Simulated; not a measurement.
# AlGaN2: an energy map of one atom, part 2 of 2

Aim: for AlGaN2, map the energy of atom 3 (N) over a plane.

DFT r2SCAN, scalar-relativistic, plane waves, PAW. The steps go on from the part before.

### 11 Point p = -0.100, q = -0.200

input.yaml

```yaml
crystal:
  lattice:
    - [3.1408770487, 0.0, 0.0]
    - [0.0, 3.1408770487, 0.0]
    - [0.0, 0.0, 4.42383794]
  atoms:
    - { symbol: Al, position: [0.5, 0.5, 0.5] }
    - { symbol: Ga, position: [0.0, 0.0, 0.0] }
    - { symbol: "N", position: [0.477486964, -0.022513036, 0.6930551973] }
    - { symbol: "N", position: [0.0, 0.5, 0.26173519] }
basis:
  ecutwfc: 500
kpoints:
  mp_grid: { grid: [8, 8, 6] }
hamiltonian:
  xc: r2scan
scf:
  occupations: { method: gaussian, width: 0.05 }
output:
  forces: true
  stress: true
  eigenvalues: true
```

Launch:

```
$ dft run input.yaml --threads 1 --pin off --max-ram 2560MiB --backend cpu --events-out ev --progress --plain --runs-dir out
```

Output, cut to the lines that bear on the results:

```text
Warning: RAYON_NUM_THREADS=1 ignored (pool sized by the plan → 1); use --threads N
[...]
Pseudopotentials: kind: paw
Pseudopotential: Al, paw, valence charge 3, recommended cutoff 500 eV (meta_gga), Al.paw
Pseudopotential: Ga, paw, valence charge 13, recommended cutoff 500 eV (meta_gga), Ga.paw
Pseudopotential: N, paw, valence charge 5, recommended cutoff 500 eV (meta_gga), N.paw
Functional definition: r2SCAN
[...]
Crystal: 4 atoms, lattice volume = 43.642 Å³
Basis set: ecut = 500 eV, 1093 PW (Γ), exchange–correlation on 96×96×144 points (64 copies of the dense FFT grid, shifted against one another)
Bands: 17, of which v1, the nominal top of the filled ones, is band 13 counted from 1 (12 counted from 0)
Symmetry: 1 space group operations
Space group: P1 (ITA 1), of the structure as read, at distance tolerance 3.5e-5 Å
k-points: 196 of 384 (time reversal used)
[...]
SCF iter   8: F=-5104.308307 eV  HF=-5104.308307 eV  |F-HF|=7.74e-9  |Δ(HF+E_count)|=   9.84e-8  Δρ=6.34e-6  dr2=1.68e-8  dr2_τ=2.90e-10  ethr=3.85e-10  ⟨swp⟩=2.9  Hψ=12726  notcnv=0
[...]
SCF converged after 8 iterations
Free energy (F): -5104.308307 eV
[...]
E sigma→0 (E₀):  -5104.308307 eV
Fermi energy:    9.799868 eV
[...]
--- Forces (eV/Å), atoms counted from 1 ---
  atom   1  Al    -0.05581242    -1.93000556    -1.77582053
  atom   2  Ga    -0.22019222    -0.19450291    -0.92146952
  atom   3  N      0.45927486     2.30908567     3.98098896
  atom   4  N     -0.18327375    -0.18455317    -1.28368279
[...]
--- Stress (GPa, compression-positive) ---
       -2.031005      -0.523547      -0.199278
       -0.523561      12.119704       5.070802
       -0.199276       5.070688      -1.016296
  P = ⅓ Tr σ = 3.0241 GPa (30.241 kbar)
--- Band table (eV; the first three rows and the last of 196) ---
  k-point 0: bands = ["-8.1642", "-6.5171", "-5.4868", "-5.4470", "-5.4190", "-5.3291", "-4.4082", "2.4287", "5.4852", "5.8179", "7.4640", "7.9083", "8.3573", "11.2424", "12.7159", "16.5541", "19.6124"]
[...]
```

Run time: 57 s. Hardware: 1 thread of Intel Xeon at 2.50GHz (Skylake/Cascade Lake), shared host; peak memory 0.59 GiB.

### 12 Point p = -0.100, q = 0.000

Edit input.yaml of step 11 so:

```diff
@@ -8,3 +8,3 @@
     - { symbol: Ga, position: [0.0, 0.0, 0.0] }
-    - { symbol: "N", position: [0.477486964, -0.022513036, 0.6930551973] }
+    - { symbol: "N", position: [0.477486964, -0.022513036, 0.73826481] }
     - { symbol: "N", position: [0.0, 0.5, 0.26173519] }
```

Launch:

```
$ dft run input.yaml --threads 1 --pin off --max-ram 2560MiB --backend cpu --events-out ev --progress --plain --runs-dir out
```

Output, cut to the lines that bear on the results:

```text
Warning: RAYON_NUM_THREADS=1 ignored (pool sized by the plan → 1); use --threads N
[...]
[... 5 set-up lines as earlier in the session ...]
[...]
Crystal: 4 atoms, lattice volume = 43.642 Å³
Basis set: ecut = 500 eV, 1093 PW (Γ), exchange–correlation on 96×96×144 points (64 copies of the dense FFT grid, shifted against one another)
Bands: 17, of which v1, the nominal top of the filled ones, is band 13 counted from 1 (12 counted from 0)
[... 2 set-up lines as earlier in the session ...]
k-points: 196 of 384 (time reversal used)
[...]
SCF iter   8: F=-5104.725607 eV  HF=-5104.725607 eV  |F-HF|=4.79e-8  |Δ(HF+E_count)|=   1.89e-7  Δρ=1.38e-5  dr2=8.48e-8  dr2_τ=1.64e-9  ethr=3.85e-10  ⟨swp⟩=3.0  Hψ=12714  notcnv=0
[...]
SCF converged after 8 iterations
Free energy (F): -5104.725607 eV
[...]
E sigma→0 (E₀):  -5104.725607 eV
Fermi energy:    9.841143 eV
[...]
--- Forces (eV/Å), atoms counted from 1 ---
  atom   1  Al    -0.18541796    -0.91966761    -0.11621669
  atom   2  Ga    -0.71412928    -0.13156772     0.10297711
  atom   3  N      1.07790243     1.22997760     0.11001775
  atom   4  N     -0.17835576    -0.17872525    -0.09678381
[...]
--- Stress (GPa, compression-positive) ---
       -0.024048      -0.399527      -1.896472
       -0.399578       0.115998       2.583625
       -1.896494       2.583570       0.666688
  P = ⅓ Tr σ = 0.2529 GPa (2.529 kbar)
--- Band table (eV; the first three rows and the last of 196) ---
  k-point 0: bands = ["-8.1460", "-6.5887", "-5.2534", "-5.2529", "-5.1886", "-5.0399", "-4.1358", "2.5327", "5.7586", "5.7635", "7.8623", "8.1434", "8.1982", "11.4841", "12.2516", "16.5211", "20.0822"]
[...]
```

Wall time 63 s (1 thread of Intel Xeon at 2.50GHz (Skylake/Cascade Lake), shared host); peak memory 0.59 GiB.

### 13 Point p = -0.100, q = 0.200

Edit input.yaml of step 12 so:

```diff
@@ -8,3 +8,3 @@
     - { symbol: Ga, position: [0.0, 0.0, 0.0] }
-    - { symbol: "N", position: [0.477486964, -0.022513036, 0.73826481] }
+    - { symbol: "N", position: [0.477486964, -0.022513036, 0.7834744227] }
     - { symbol: "N", position: [0.0, 0.5, 0.26173519] }
```

Launch:

```
$ dft run input.yaml --threads 1 --pin off --max-ram 2560MiB --backend cpu --events-out ev --progress --plain --runs-dir out
```

Output, cut to the lines that bear on the results:

```text
Warning: RAYON_NUM_THREADS=1 ignored (pool sized by the plan → 1); use --threads N
[...]
[... 5 set-up lines as earlier in the session ...]
[...]
Crystal: 4 atoms, lattice volume = 43.642 Å³
Basis set: ecut = 500 eV, 1093 PW (Γ), exchange–correlation on 96×96×144 points (64 copies of the dense FFT grid, shifted against one another)
Bands: 17, of which v1, the nominal top of the filled ones, is band 13 counted from 1 (12 counted from 0)
[... 2 set-up lines as earlier in the session ...]
k-points: 196 of 384 (time reversal used)
[...]
SCF iter   8: F=-5104.340008 eV  HF=-5104.340008 eV  |F-HF|=2.48e-8  |Δ(HF+E_count)|=   8.52e-8  Δρ=1.02e-5  dr2=4.59e-8  dr2_τ=1.01e-9  ethr=3.85e-10  ⟨swp⟩=3.0  Hψ=12434  notcnv=0
[...]
SCF converged after 8 iterations
Free energy (F): -5104.340008 eV
[...]
E sigma→0 (E₀):  -5104.340008 eV
Fermi energy:    10.025504 eV
[...]
--- Forces (eV/Å), atoms counted from 1 ---
  atom   1  Al    -0.24988813    -0.33076470     1.06195100
  atom   2  Ga    -1.63553121     0.00212970     1.75116807
  atom   3  N      2.07125975     0.51577312    -3.94221431
  atom   4  N     -0.18583537    -0.18714234     1.12908799
[...]
--- Stress (GPa, compression-positive) ---
       10.566968      -0.487973      -4.532139
       -0.487959      -3.047704       0.768427
       -4.532206       0.768506       1.735719
  P = ⅓ Tr σ = 3.0850 GPa (30.850 kbar)
--- Band table (eV; the first three rows and the last of 196) ---
  k-point 0: bands = ["-8.2337", "-6.7114", "-5.1478", "-5.0619", "-5.0173", "-4.7963", "-3.7733", "2.6935", "5.6261", "5.9444", "7.9676", "8.2850", "8.4742", "11.5768", "12.0147", "16.5259", "20.1719"]
[...]
```

Run time: 61 s. Hardware: 1 thread of Intel Xeon at 2.50GHz (Skylake/Cascade Lake), shared host; peak memory 0.59 GiB.

### 14 p = 0.000, q = -0.100

Edit input.yaml of step 13 so:

```diff
@@ -8,3 +8,3 @@
     - { symbol: Ga, position: [0.0, 0.0, 0.0] }
-    - { symbol: "N", position: [0.477486964, -0.022513036, 0.7834744227] }
+    - { symbol: "N", position: [0.5, 0.0, 0.7156600036] }
     - { symbol: "N", position: [0.0, 0.5, 0.26173519] }
```

Launch:

```
$ dft run input.yaml --threads 1 --pin off --max-ram 2560MiB --backend cpu --events-out ev --progress --plain --runs-dir out
```

Output, cut to the lines that bear on the results:

```text
[...]
SCF converged after 8 iterations
Free energy (F): -5104.700921 eV
[...]
E sigma→0 (E₀):  -5104.700921 eV
Fermi energy:    9.814857 eV
[...]
--- Forces (eV/Å), atoms counted from 1 ---
  atom   1  Al     0.00000000     0.00000000    -0.75898644
  atom   2  Ga     0.00000000     0.00000000    -0.57517648
  atom   3  N      0.00000000     0.00000000     2.02515105
  atom   4  N      0.00000000     0.00000000    -0.69099566
[...]
--- Stress (GPa, compression-positive) ---
       -2.155179       0.000000       0.000000
        0.000000       4.221780       0.000000
        0.000000       0.000000      -1.120388
  P = ⅓ Tr σ = 0.3154 GPa (3.154 kbar)
--- Band table (eV; the first three rows and the last of 100) ---
  k-point 0: bands = ["-8.1384", "-6.5386", "-5.3625", "-5.3363", "-5.2927", "-5.1762", "-4.2850", "2.4834", "5.6213", "5.7935", "7.7072", "8.0166", "8.2382", "11.3916", "12.4558", "16.5329", "19.9558"]
[...]
```

It took 31 s on 1 thread of Intel Xeon at 2.50GHz (Skylake/Cascade Lake), shared host; peak memory 0.51 GiB.

### 15 At p = 0.000, q = 0.100

Edit input.yaml of step 14 so:

```diff
@@ -8,3 +8,3 @@
     - { symbol: Ga, position: [0.0, 0.0, 0.0] }
-    - { symbol: "N", position: [0.5, 0.0, 0.7156600036] }
+    - { symbol: "N", position: [0.5, 0.0, 0.7608696164] }
     - { symbol: "N", position: [0.0, 0.5, 0.26173519] }
```

Launch:

```
$ dft run input.yaml --threads 1 --pin off --max-ram 2560MiB --backend cpu --events-out ev --progress --plain --runs-dir out
```

Output, cut to the lines that bear on the results:

```text
[...]
SCF converged after 8 iterations
Free energy (F): -5104.718028 eV
[...]
E sigma→0 (E₀):  -5104.718028 eV
Fermi energy:    9.929175 eV
[...]
--- Forces (eV/Å), atoms counted from 1 ---
  atom   1  Al     0.00000000     0.00000000     0.63893592
  atom   2  Ga     0.00000000     0.00000000     0.73113234
  atom   3  N      0.00000000     0.00000000    -1.88432921
  atom   4  N      0.00000000     0.00000000     0.51426547
[...]
--- Stress (GPa, compression-positive) ---
        3.523052       0.000000       0.000000
        0.000000      -2.789750       0.000000
        0.000000       0.000000       0.239791
  P = ⅓ Tr σ = 0.3244 GPa (3.244 kbar)
--- Band table (eV; the first three rows and the last of 100) ---
  k-point 0: bands = ["-8.1609", "-6.6339", "-5.1826", "-5.1440", "-5.0868", "-4.8993", "-3.9614", "2.6178", "5.6953", "5.8604", "8.0649", "8.1189", "8.2938", "11.5645", "12.0933", "16.5203", "20.3169"]
[...]
```

It took 33 s on 1 thread of Intel Xeon at 2.50GHz (Skylake/Cascade Lake), shared host; peak memory 0.51 GiB.

### 16 p = -0.100, q = -0.100

Edit input.yaml of step 15 so:

```diff
@@ -8,3 +8,3 @@
     - { symbol: Ga, position: [0.0, 0.0, 0.0] }
-    - { symbol: "N", position: [0.5, 0.0, 0.7608696164] }
+    - { symbol: "N", position: [0.477486964, -0.022513036, 0.7156600036] }
     - { symbol: "N", position: [0.0, 0.5, 0.26173519] }
@@ -22 +22,5 @@
   eigenvalues: true
+  write_density: true
+  write_potential: true
+  elf: true
+  volumetric_format: npy
```

Launch:

```
$ dft run input.yaml --threads 1 --pin off --max-ram 2560MiB --backend cpu --events-out ev --progress --plain --runs-dir out
```

Output, cut to the lines that bear on the results:

```text
Warning: RAYON_NUM_THREADS=1 ignored (pool sized by the plan → 1); use --threads N
[...]
[... 5 set-up lines as earlier in the session ...]
[...]
Crystal: 4 atoms, lattice volume = 43.642 Å³
Basis set: ecut = 500 eV, 1093 PW (Γ), exchange–correlation on 96×96×144 points (64 copies of the dense FFT grid, shifted against one another)
Bands: 17, of which v1, the nominal top of the filled ones, is band 13 counted from 1 (12 counted from 0)
[... 2 set-up lines as earlier in the session ...]
k-points: 196 of 384 (time reversal used)
[...]
SCF iter   8: F=-5104.614041 eV  HF=-5104.614041 eV  |F-HF|=2.99e-8  |Δ(HF+E_count)|=   1.58e-7  Δρ=1.12e-5  dr2=5.54e-8  dr2_τ=8.85e-10  ethr=3.85e-10  ⟨swp⟩=6.0  Hψ=20694  notcnv=0
[...]
SCF converged after 8 iterations
Free energy (F): -5104.614041 eV
[...]
E sigma→0 (E₀):  -5104.614041 eV
Fermi energy:    9.822130 eV
[...]
--- Forces (eV/Å), atoms counted from 1 ---
  atom   1  Al    -0.12891368    -1.36552663    -0.90980120
  atom   2  Ga    -0.42340673    -0.17075682    -0.50110568
  atom   3  N      0.73169512     1.71618685     2.10703431
  atom   4  N     -0.17937815    -0.17987772    -0.69612324
[...]
--- Stress (GPa, compression-positive) ---
       -1.930439      -0.435634      -0.926813
       -0.435695       4.907340       3.774417
       -0.926823       3.774343      -0.098181
  P = ⅓ Tr σ = 0.9596 GPa (9.596 kbar)
--- Band table (eV; the first three rows and the last of 196) ---
  k-point 0: bands = ["-8.1456", "-6.5452", "-5.3671", "-5.3414", "-5.2979", "-5.1822", "-4.2858", "2.4729", "5.6338", "5.7967", "7.6766", "8.0119", "8.2638", "11.3805", "12.4595", "16.5322", "19.8855"]
[...]
```

Wall time 74 s (1 thread of Intel Xeon at 2.50GHz (Skylake/Cascade Lake), shared host); peak memory 0.58 GiB.

Density in a lattice plane of the grid's cell (edges 3.14 and 4.42 Å, at 0.000 of the third edge), which holds Ga and N.

Ten even steps from '0' (0.05 e/Å³) to '9' (52.88 e/Å³):
```
541000000000000014
110000000000000001
000000000000000000
000000000000000000
000000000000000000
000000000000000000
000000000000000000
000000000000000000
000000000000000000
000000000000000000
000000000000000000
000000000000000000
000000000000000000
000000000000000000
000000000000000000
000000000000000000
000000000000000000
110000000000000001
541000000000000014
962000000000000026
```
Columns run along the first of these edges and rows up along the second, over one cell in 18 and 20 even steps from the bottom left corner. Atoms in the plane (fractional): Ga at (0.00, 0.00), N at (0.48, 0.72).

ELF in the same plane.

Values, 12 rows by 8 columns:
```
0.02 0.08 0.28 0.66 0.72 0.62 0.23 0.08
0.17 0.23 0.65 0.81 0.73 0.82 0.52 0.20
0.15 0.41 0.80 0.54 0.15 0.74 0.74 0.27
0.09 0.42 0.76 0.59 0.30 0.73 0.69 0.24
0.03 0.23 0.66 0.80 0.80 0.78 0.54 0.11
0.02 0.06 0.35 0.68 0.75 0.62 0.24 0.04
0.03 0.03 0.08 0.27 0.39 0.22 0.06 0.03
0.08 0.07 0.05 0.06 0.08 0.05 0.05 0.07
0.15 0.14 0.10 0.05 0.04 0.06 0.11 0.15
0.18 0.20 0.16 0.09 0.05 0.10 0.17 0.21
0.02 0.10 0.22 0.15 0.12 0.15 0.22 0.09
0.35 0.03 0.20 0.28 0.39 0.26 0.20 0.03
```
Columns run along the first of these edges and rows up along the second, over one cell in 8 and 12 even steps from the bottom left corner. Atoms in the plane (fractional): Ga at (0.00, 0.00), N at (0.48, 0.72).

Both are smooth fields of the valence electrons: close to the nuclei they are not physical.

Maxima of ELF outside the ion cores: 0.90 on the N–Al line, 0.8 Å from N; 0.84 in the shell around N, 0.7 Å from N.

### 17 p = -0.100, q = 0.100

Edit input.yaml of step 16 so:

```diff
@@ -8,3 +8,3 @@
     - { symbol: Ga, position: [0.0, 0.0, 0.0] }
-    - { symbol: "N", position: [0.477486964, -0.022513036, 0.7156600036] }
+    - { symbol: "N", position: [0.477486964, -0.022513036, 0.7608696164] }
     - { symbol: "N", position: [0.0, 0.5, 0.26173519] }
@@ -22,5 +22 @@
   eigenvalues: true
-  write_density: true
-  write_potential: true
-  elf: true
-  volumetric_format: npy
```

Launch:

```
$ dft run input.yaml --threads 1 --pin off --max-ram 2560MiB --backend cpu --events-out ev --progress --plain --runs-dir out
```

Output, cut to the lines that bear on the results:

```text
[...]
SCF converged after 8 iterations
Free energy (F): -5104.634472 eV
[...]
E sigma→0 (E₀):  -5104.634472 eV
Fermi energy:    9.930100 eV
[...]
--- Forces (eV/Å), atoms counted from 1 ---
  atom   1  Al    -0.22543432    -0.58013498     0.55245439
  atom   2  Ga    -1.11203673    -0.07447195     0.86904036
  atom   3  N      1.51791398     0.83578759    -1.93378001
  atom   4  N     -0.18043803    -0.18117385     0.51227909
[...]
--- Stress (GPa, compression-positive) ---
        4.042752      -0.416860      -3.110364
       -0.416862      -2.444777       1.571699
       -3.110421       1.571725       1.292103
  P = ⅓ Tr σ = 0.9634 GPa (9.634 kbar)
--- Band table (eV; the first three rows and the last of 196) ---
  k-point 0: bands = ["-8.1725", "-6.6459", "-5.1875", "-5.1503", "-5.0945", "-4.9091", "-3.9633", "2.6071", "5.7023", "5.8678", "7.9728", "8.1866", "8.3094", "11.5508", "12.1000", "16.5197", "20.1685"]
[...]
```

It took 61 s on 1 thread of Intel Xeon at 2.50GHz (Skylake/Cascade Lake), shared host; peak memory 0.59 GiB.

### 18 All points together

Energy above the undisturbed cell in eV/cell; points alike by symmetry are filled in, and a dash was not computed:

```
 p \ q  -0.200  -0.100  0.000  0.100  0.200
-0.200   0.790   0.450  0.324  0.420  0.739
-0.100   0.499   0.193  0.082  0.173  0.468
 0.000   0.401   0.107  0.000  0.090  0.376
 0.100   0.499   0.193  0.082  0.173  0.468
 0.200   0.790   0.450  0.324  0.420  0.739
```

Pressure in GPa:

```
 p \ q  -0.200  -0.100  0.000  0.100  0.200
-0.200     5.1     2.9    2.1    2.8    5.1
-0.100     3.0     1.0    0.3    1.0    3.1
 0.000     2.3     0.3   -0.4    0.3    2.4
 0.100     3.0     1.0    0.3    1.0    3.1
 0.200     5.1     2.9    2.1    2.8    5.1
```

Gap on the mesh in eV:

```csv
p \ q,-0.200,-0.100,0.000,0.100,0.200
-0.200,2.82,3.02,3.15,3.14,3.01
-0.100,2.89,3.12,3.29,3.24,3.10
0.000,2.91,3.15,3.35,3.27,3.14
0.100,2.89,3.12,3.29,3.24,3.10
0.200,2.82,3.02,3.15,3.14,3.01
```

### 19 Outcome

The summary covers parts 1 to 2.

| quantity | value |
| --- | --- |
| highest point | 0.790 eV/cell at (p, q) = (-0.200, -0.200) |
| lowest point away from the origin | 0.082 eV/cell at (-0.100, 0.000) |

In words: No computed point lies below the origin. Read as harmonic, the points at ±0.100 Å give force constants of 16.39 eV/Å² along p and 19.61 eV/Å² along q: the atom moves more easily along p. The gap on the mesh runs from 2.82 to 3.35 eV over the map.
